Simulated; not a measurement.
# C2H8InNO2: a spread of methods and bases

How do the results and run time of C2H8InNO2 respond when the settings are drawn wide?

Method: the settings change from run to run; program: unnamed code, Gaussian basis.

### 1 The geometry

An earlier PBE0-D4 in a triple-zeta def2 set relaxation fixed the geometry. In takes a core potential in def2 sets; no spin-orbit term is included.

14 atoms, charge 0, spin multiplicity 1.

Atoms are counted from 1 here; the program's logs count them from 0.

Bond lengths: C1–N2 1.437 Å, C1–H7 1.101 Å, C1–H8 1.101 Å, C1–H9 1.093 Å, N2–C3 1.440 Å, N2–In4 1.995 Å, C3–H10 1.101 Å, C3–H11 1.092 Å, C3–H12 1.101 Å, In4–O5 1.976 Å, In4–O6 1.984 Å, O5–H13 0.960 Å, O6–H14 0.960 Å. Angles: N2–C1–H7 112.0°, N2–C1–H8 111.5°, N2–C1–H9 111.4°, H7–C1–H8 107.0°, H7–C1–H9 107.4°, H8–C1–H9 107.3°, C1–N2–C3 113.6°, C1–N2–In4 123.9°, C3–N2–In4 122.4°, N2–C3–H10 111.8°, N2–C3–H11 111.2°, N2–C3–H12 111.3°, H10–C3–H11 107.6°, H10–C3–H12 107.1°, H11–C3–H12 107.6°, N2–In4–O5 119.1°, N2–In4–O6 125.4°, O5–In4–O6 115.5° and more.

### 2 PBE/ANO-RCC-VTZP

This run has a grid of angular degree 11.

File in.yaml:

```yaml
crystal:
  periodic: [false, false, false]
  atoms:
    - {symbol: C, position_ang: [-0.399307, -1.164214, 1.225440]}
    - {symbol: N, position_ang: [0.269719, -0.340053, 0.256319]}
    - {symbol: C, position_ang: [1.700744, -0.502810, 0.251966]}
    - {symbol: In, position_ang: [-0.658007, 0.995945, -0.899713]}
    - {symbol: O, position_ang: [0.411238, 2.090177, -2.150707]}
    - {symbol: O, position_ang: [-2.614922, 1.318520, -0.942448]}
    - {symbol: H, position_ang: [-0.067131, -0.945115, 2.252379]}
    - {symbol: H, position_ang: [-0.209330, -2.233796, 1.046464]}
    - {symbol: H, position_ang: [-1.482133, -1.017387, 1.194610]}
    - {symbol: H, position_ang: [2.143437, -0.250445, 1.228037]}
    - {symbol: H, position_ang: [2.168804, 0.137321, -0.498678]}
    - {symbol: H, position_ang: [1.985141, -1.542049, 0.026532]}
    - {symbol: H, position_ang: [-0.142427, 2.683790, -2.663731]}
    - {symbol: H, position_ang: [-3.105826, 0.770114, -0.326470]}
basis:
  gaussian: {orbitals: ANO-RCC-VTZP, final_grid: {core_spheres: 5, valence_spheres: 4, degree: 11}}
hamiltonian: {xc: {name: PBE}}
output: {forces: true}
```

On the command line:

```
$ dft run in.yaml --threads 4 --pin off --events-out ev --progress --plain --max-ram 11315MiB
```

What it wrote, shortened:

```text
Functional definition: PBE
  name "PBE"
  cite "Perdew, Burke & Ernzerhof, Phys. Rev. Lett. 77, 3865 (1996) doi:10.1103/PhysRevLett.77.3865"
  parent pbe
[...]
2173 factors; their error is unknown
[...]
mean field -167805.12519916 eV, -6166.7246086702 hartree, gradient 2.5e-5 eV, S^2 0.000000; 0 other end points of the search recorded, 0 dependent functions left out
[...]
reference -167805.12531008 eV, -6166.7246127465 hartree; 46, 46 occupied and 284, 284 virtual orbitals, 2173 factors
Total energy: -167805.12531008 eV, -6166.7246127465 hartree
Relativity: scalar
Atom 0 at    -0.399307    -1.164214     1.225440 Å, force    -0.002435    -0.082390     0.079323 eV/Å
Atom 1 at     0.269719    -0.340053     0.256319 Å, force    -0.060101    -0.028220    -0.105758 eV/Å
Atom 2 at     1.700744    -0.502810     0.251966 Å, force     0.081429    -0.037910     0.030317 eV/Å
Atom 3 at    -0.658007     0.995945    -0.899713 Å, force     0.151528    -0.278591     0.317021 eV/Å
Atom 4 at     0.411238     2.090177    -2.150707 Å, force     0.460374     0.035620    -0.105199 eV/Å
Atom 5 at    -2.614922     1.318520    -0.942448 Å, force    -0.117837     0.423859    -0.405231 eV/Å
Atom 6 at    -0.067131    -0.945115     2.252379 Å, force     0.005806     0.074029     0.217733 eV/Å
Atom 7 at    -0.209330    -2.233796     1.046464 Å, force    -0.037857    -0.222996    -0.029655 eV/Å
Atom 8 at    -1.482133    -1.017387     1.194610 Å, force    -0.252931    -0.030677     0.078557 eV/Å
Atom 9 at     2.143437    -0.250445     1.228037 Å, force     0.122179     0.104530     0.177063 eV/Å
Atom 10 at     2.168804     0.137321    -0.498678 Å, force     0.196028     0.094715    -0.119530 eV/Å
Atom 11 at     1.985141    -1.542049     0.026532 Å, force     0.111435    -0.185469    -0.094258 eV/Å
Atom 12 at    -0.142427     2.683790    -2.663731 Å, force    -0.254504     0.446546    -0.408347 eV/Å
Atom 13 at    -3.105826     0.770114    -0.326470 Å, force    -0.403113    -0.313044     0.367963 eV/Å
Dipole moment:    -0.049676    -0.301288     0.321420 e Å
```

Run time: 16 s. Hardware: 4 threads of Arm Neoverse V2, shared host; peak memory 2 GiB.

Largest force 0.656 eV/Å, dipole 2.13 D.

### 3 wB97X-V/STO-3G

Options: charge +1, multiplicity 2, restricted open-shell orbitals, a point charge of 1.00 e beside it.

in.yaml: that of step 2 with these lines changed.

```diff
@@ -18,4 +18,6 @@
 basis:
-  gaussian: {orbitals: ANO-RCC-VTZP, final_grid: {core_spheres: 5, valence_spheres: 4, degree: 11}}
-hamiltonian: {xc: {name: PBE}}
+  gaussian: {orbitals: STO-3G, point_charges: [{charge: 1.00, position_ang: [4.992, 0.820, 0.672]}]}
+total_charge: 1
+magnetization: {spin_polarized: false, initial_magnetization: 1}
+hamiltonian: {xc: {name: wB97X-V}}
 output: {forces: true}
```

The command is unchanged.

What it wrote, shortened:

```text
Functional definition: wB97X-V
  name "wB97X-V"
  cite "Mardirossian & Head-Gordon, Phys. Chem. Chem. Phys. 16, 9904 (2014) doi:10.1039/C3CP54374A"
  cite "Becke, J. Chem. Phys. 107, 8554 (1997) doi:10.1063/1.475007"
  cite "Vydrov & Van Voorhis, J. Chem. Phys. 133, 244103 (2010) doi:10.1063/1.3521275"
[...]
      + integral(e_c_pw_opposite_spin*poly(b97_u_opposite, cos0, cos1)) + vv10(b, c)
838 factors; integrals over basis functions are off by at most 6.6e-5 eV
237 factors; integrals over basis functions are off by at most 1.5e-6 eV
[...]
mean field -162362.66656412 eV, -5966.7179428634 hartree, gradient 1.4e-5 eV, S^2 0.750000; 2 other end points of the search recorded, 0 dependent functions left out
[...]
reference -162362.66656269 eV, -5966.7179428107 hartree; 46, 45 occupied and 14, 15 virtual orbitals, 838 factors
Total energy: -162362.66656269 eV, -5966.7179428107 hartree
[...]
Atom 4 at     0.411238     2.090177    -2.150707 Å, force     1.653113    -3.334367     3.141421 eV/Å
Atom 5 at    -2.614922     1.318520    -0.942448 Å, force     3.943099     1.699342    -2.202619 eV/Å
Atom 6 at    -0.067131    -0.945115     2.252379 Å, force     0.299998     0.141656     0.208973 eV/Å
Atom 7 at    -0.209330    -2.233796     1.046464 Å, force     0.247356    -0.285891    -0.140620 eV/Å
Atom 8 at    -1.482133    -1.017387     1.194610 Å, force    -0.373608     0.151141    -0.114915 eV/Å
Atom 9 at     2.143437    -0.250445     1.228037 Å, force    -0.245204    -0.045051     0.418313 eV/Å
Atom 10 at     2.168804     0.137321    -0.498678 Å, force    -0.043300     0.310518    -0.461297 eV/Å
Atom 11 at     1.985141    -1.542049     0.026532 Å, force    -0.117110    -0.381106    -0.007785 eV/Å
Atom 12 at    -0.142427     2.683790    -2.663731 Å, force    -2.233844     1.883460    -1.541616 eV/Å
Atom 13 at    -3.105826     0.770114    -0.326470 Å, force    -1.707981    -2.098825     2.311287 eV/Å
Dipole moment:     0.065581    -0.771836     0.706371 e Å
```

Wall time 9 s (4 threads of Arm Neoverse V2, shared host).

Largest force 4.870 eV/Å.

### 4 LC-wPBE/def2-TZVP

Options: coordinates scaled by 0.96, a grid of angular degree 11, relativity set to none, the search for lower states set to off.

File in.yaml:

```yaml
crystal:
  periodic: [false, false, false]
  atoms:
    - {symbol: C, position_ang: [-0.383334, -1.117646, 1.176422]}
    - {symbol: N, position_ang: [0.258930, -0.326451, 0.246066]}
    - {symbol: C, position_ang: [1.632714, -0.482697, 0.241887]}
    - {symbol: In, position_ang: [-0.631687, 0.956107, -0.863725]}
    - {symbol: O, position_ang: [0.394788, 2.006570, -2.064679]}
    - {symbol: O, position_ang: [-2.510325, 1.265779, -0.904750]}
    - {symbol: H, position_ang: [-0.064446, -0.907310, 2.162284]}
    - {symbol: H, position_ang: [-0.200957, -2.144444, 1.004606]}
    - {symbol: H, position_ang: [-1.422848, -0.976691, 1.146826]}
    - {symbol: H, position_ang: [2.057699, -0.240427, 1.178915]}
    - {symbol: H, position_ang: [2.082052, 0.131828, -0.478731]}
    - {symbol: H, position_ang: [1.905736, -1.480367, 0.025471]}
    - {symbol: H, position_ang: [-0.136730, 2.576438, -2.557182]}
    - {symbol: H, position_ang: [-2.981593, 0.739310, -0.313411]}
basis:
  gaussian: {orbitals: def2-TZVP, final_grid: {core_spheres: 5, valence_spheres: 4, degree: 11}}
hamiltonian: {xc: {name: LC-wPBE}, pseudopotentials: {relativity: none}}
scf: {lower_state_search: off}
output: {forces: true}
```

Launched as before.

What it wrote, shortened:

```text
Functional definition: LC-wPBE
  name "LC-wPBE"
  cite "Vydrov & Scuseria, J. Chem. Phys. 125, 234109 (2006) doi:10.1063/1.2409292"
  cite "Heyd & Scuseria, J. Chem. Phys. 120, 7274 (2004) doi:10.1063/1.1668634"
  cite "Ernzerhof & Perdew, J. Chem. Phys. 109, 3313 (1998) doi:10.1063/1.476928"
  cite "Perdew, Burke & Ernzerhof, Phys. Rev. Lett. 77, 3865 (1996) doi:10.1103/PhysRevLett.77.3865"
  parent pbe
[...]
1557 factors; their error is unknown
544 factors; integrals over basis functions are off by at most 1.3e-5 eV
[...]
mean field -12961.95060254 eV, -476.3428987178 hartree, gradient 3.2e-6 eV, S^2 0.000000; 0 other end points of the search recorded, 0 dependent functions left out
[...]
reference -12961.95060255 eV, -476.3428987181 hartree; 32, 32 occupied and 221, 221 virtual orbitals, 1557 factors
Total energy: -12961.95060255 eV, -476.3428987181 hartree
[...]
Atom 6 at    -0.064446    -0.907310     2.162284 Å, force     0.428559     0.268765     1.566882 eV/Å
Atom 7 at    -0.200957    -2.144444     1.004606 Å, force     0.205328    -1.628974    -0.184475 eV/Å
Atom 8 at    -1.422848    -0.976691     1.146826 Å, force    -1.700760     0.134951     0.067467 eV/Å
Atom 9 at     2.057699    -0.240427     1.178915 Å, force     0.743794     0.364650     1.429986 eV/Å
Atom 10 at     2.082052     0.131828    -0.478731 Å, force     0.869141     0.951385    -1.125704 eV/Å
Atom 11 at     1.905736    -1.480367     0.025471 Å, force     0.533212    -1.530939    -0.339215 eV/Å
Atom 12 at    -0.136730     2.576438    -2.557182 Å, force    -1.103928     1.551959    -1.391323 eV/Å
Atom 13 at    -2.981593     0.739310    -0.313411 Å, force    -1.436297    -1.219397     1.418248 eV/Å
Dipole moment:    -0.108754    -0.273026     0.308950 e Å
Checks for a lower state left out: stability, starts, cluster_reference, orbital_swaps, neighbouring_geometries, increment
```

Wall time 2.6 s (4 threads of Arm Neoverse V2, shared host).

Largest force 2.359 eV/Å, dipole 2.05 D.

### 5 B2GP-PLYP/def2-TZVPP

This run has coordinates scaled by 1.05.

File in.yaml:

```yaml
crystal:
  periodic: [false, false, false]
  atoms:
    - {symbol: C, position_ang: [-0.419272, -1.222425, 1.286712]}
    - {symbol: N, position_ang: [0.283205, -0.357055, 0.269134]}
    - {symbol: C, position_ang: [1.785781, -0.527950, 0.264564]}
    - {symbol: In, position_ang: [-0.690907, 1.045742, -0.944699]}
    - {symbol: O, position_ang: [0.431800, 2.194686, -2.258242]}
    - {symbol: O, position_ang: [-2.745668, 1.384446, -0.989570]}
    - {symbol: H, position_ang: [-0.070487, -0.992370, 2.364998]}
    - {symbol: H, position_ang: [-0.219796, -2.345486, 1.098788]}
    - {symbol: H, position_ang: [-1.556240, -1.068256, 1.254341]}
    - {symbol: H, position_ang: [2.250608, -0.262967, 1.289438]}
    - {symbol: H, position_ang: [2.277244, 0.144187, -0.523611]}
    - {symbol: H, position_ang: [2.084398, -1.619151, 0.027859]}
    - {symbol: H, position_ang: [-0.149548, 2.817979, -2.796917]}
    - {symbol: H, position_ang: [-3.261117, 0.808620, -0.342794]}
basis:
  gaussian: {orbitals: def2-TZVPP}
hamiltonian: {xc: {name: B2GP-PLYP}}
```

The command is unchanged.

What it wrote, shortened:

```text
Functional definition: B2GP-PLYP
  name "B2GP-PLYP"
  cite "Karton, Tarnopolsky, Lamère, Schatz & Martin, J. Phys. Chem. A 112, 12868 (2008) doi:10.1021/jp801805p"
  cite "Becke, Phys. Rev. A 38, 3098 (1988) doi:10.1103/PhysRevA.38.3098"
  cite "Lee, Yang & Parr, Phys. Rev. B 37, 785 (1988) doi:10.1103/PhysRevB.37.785"
[...]
2096 factors; integrals over basis functions are off by at most 8.5e-4 eV
[...]
mean field -12935.64927473 eV, -475.3763427482 hartree, gradient 3.9e-6 eV, S^2 0.000000; 0 other end points of the search recorded, 0 dependent functions left out
9 core orbitals not correlated: weight in the atoms' cores, before any rotation towards them, 1.000 or more for the frozen orbitals, at most 0.000 for the correlated occupied ones
reference -12935.64944241 eV, -475.3763489104 hartree; 23, 23 occupied and 285, 285 virtual orbitals, 2096 factors
second order -42.58015141 eV of doubles, -0.00000000 eV of singles
Total energy: -12950.97829691 eV, -475.9396739232 hartree
```

Wall time 12 s (4 threads of Arm Neoverse V2, shared host); peak memory 1.1 GiB.

[end of part 1 of 2]
